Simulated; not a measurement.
This script for a single point of BaSrMo2O6, space group Fm-3m with the program's Python interface holds a mistake.

`scf_basrmo2o6.py`:
```python
"""Single point of BaSrMo2O6."""

from collections import Counter

import dft as az
from pymatgen.core import Structure

KGRID = (6, 6, 6)
OCCUPATIONS = "Fermi-Dirac"
WIDTH_EV = 0.1
FUNCTIONAL = "lda"

system = (
    az.Lattice.fcc(8.233982)
    .space_group(225)
    .atom("Ba", (0.5, 0.0, 0.0))
    .atom("Sr", (0.0, 0.0, 0.0))
    .atom("Mo", (0.25, 0.75, 0.75))
    .atom("O", (0.25, 0.75, 0.0))
    .primitive()
)

# settings of the run
base = (
    system.calculation()
    .kpoints(*KGRID)  # sampling of the Brillouin zone
    .occupations(OCCUPATIONS, width=WIDTH_EV)  # fractional filling near the Fermi level
    .basis(19 * az.Ha)
    .functional(FUNCTIONAL)
)
outcome = base.run(nproc=4, threads=1)
rep = outcome.report

energy = rep["free_energy_ev"]
print("BaSrMo2O6: {:.6f} eV = {:.6f} Ry = {:.6f} Ha".format(energy, energy / 13.605693, energy / 27.211386))
print("Fermi level {:.4f} eV, {} k-points, {} symmetry operations".format(rep["fermi_energy_ev"], rep["n_kpoints"], rep["n_symmetry_ops"]))

final = Structure(outcome.lattice.cell_ang, [s.symbol for s in outcome.lattice.sites], [s.position_frac for s in outcome.lattice.sites])
# first shell of each atom, within 15 % of its shortest distance
shortest = {}
for site, neighbours in zip(final, final.get_all_neighbors(5.0)):
    for other in neighbours:
        pair = "-".join(sorted((site.specie.symbol, other.specie.symbol)))
        shortest[pair] = min(shortest.get(pair, 9e9), other.nn_distance)
for pair, distance in sorted(shortest.items(), key=lambda item: item[1]):
    print(f"shortest {pair:6s} {distance:.4f} A")

# accept the result only where the loop met its thresholds and nothing is doubted
problems = list(rep["published_state_doubts"])
if not rep["converged"] or rep.get("closed_by") != "deck_thresholds":
    problems.append("loop closed by " + str(rep.get("closed_by")))
print("accepted" if not problems else f"check before use: {problems}")
```

```console
$ python scf_basrmo2o6.py
Traceback (most recent call last):
  File "scf_basrmo2o6.py", line 31, in <module>
    outcome = base.run(nproc=4, threads=1)
TypeError: Calculation.run() got an unexpected keyword argument 'nproc'
```

Why does it end like this?

The fault: run() has no such keyword. The correction:

Script `scf_basrmo2o6.py`:
```python
"""Single point of BaSrMo2O6."""

from collections import Counter

import dft as az
from pymatgen.core import Structure

KGRID = (6, 6, 6)
OCCUPATIONS = "Fermi-Dirac"
WIDTH_EV = 0.1
FUNCTIONAL = "lda"

system = (
    az.Lattice.fcc(8.233982)
    .space_group(225)
    .atom("Ba", (0.5, 0.0, 0.0))
    .atom("Sr", (0.0, 0.0, 0.0))
    .atom("Mo", (0.25, 0.75, 0.75))
    .atom("O", (0.25, 0.75, 0.0))
    .primitive()
)

# settings of the run
base = (
    system.calculation()
    .kpoints(*KGRID)  # sampling of the Brillouin zone
    .occupations(OCCUPATIONS, width=WIDTH_EV)  # fractional filling near the Fermi level
    .basis(19 * az.Ha)
    .functional(FUNCTIONAL)
)
outcome = base.run(threads=1)
rep = outcome.report

energy = rep["free_energy_ev"]
print("BaSrMo2O6: {:.6f} eV = {:.6f} Ry = {:.6f} Ha".format(energy, energy / 13.605693, energy / 27.211386))
print("Fermi level {:.4f} eV, {} k-points, {} symmetry operations".format(rep["fermi_energy_ev"], rep["n_kpoints"], rep["n_symmetry_ops"]))

final = Structure(outcome.lattice.cell_ang, [s.symbol for s in outcome.lattice.sites], [s.position_frac for s in outcome.lattice.sites])
# first shell of each atom, within 15 % of its shortest distance
shortest = {}
for site, neighbours in zip(final, final.get_all_neighbors(5.0)):
    for other in neighbours:
        pair = "-".join(sorted((site.specie.symbol, other.specie.symbol)))
        shortest[pair] = min(shortest.get(pair, 9e9), other.nn_distance)
for pair, distance in sorted(shortest.items(), key=lambda item: item[1]):
    print(f"shortest {pair:6s} {distance:.4f} A")

# accept the result only where the loop met its thresholds and nothing is doubted
problems = list(rep["published_state_doubts"])
if not rep["converged"] or rep.get("closed_by") != "deck_thresholds":
    problems.append("loop closed by " + str(rep.get("closed_by")))
print("accepted" if not problems else f"check before use: {problems}")
```

The mended script runs so:

```console
$ python scf_basrmo2o6.py
BaSrMo2O6: -22250.702520 eV = -1635.396486 Ry = -817.698243 Ha
Fermi level 12.2595 eV, 16 k-points, 48 symmetry operations
shortest Mo-O   2.0585 A
shortest Ba-O   2.9112 A
shortest O-Sr   2.9112 A
shortest O-O    2.9112 A
shortest Ba-Mo  3.5654 A
shortest Mo-Sr  3.5654 A
shortest Mo-Mo  4.1170 A
shortest Ba-Sr  4.1170 A
accepted
```

Notes:
- Absolute energies stand on the zero of these potentials, so only differences at equal settings mean something. A total without «per atom» is that of the cell as typed.
- The run is spin-unpolarised.
- For a metal this k-point mesh is coarse: on a finer one energies can move by several to tens of meV an atom and pressures by half a GPa or more, differences at one mesh by less.
- An absolute Fermi energy rests on an arbitrary zero of the periodic potential and has no direct meaning.
- This cell is a computed structure, which may not be the phase found in nature.
- Timing: 8.4 s on 1 thread of Arm Neoverse V1, on a shared host, peak memory 0.56 GiB.

(Lines on the test bed's own set-up are left out of the output.)
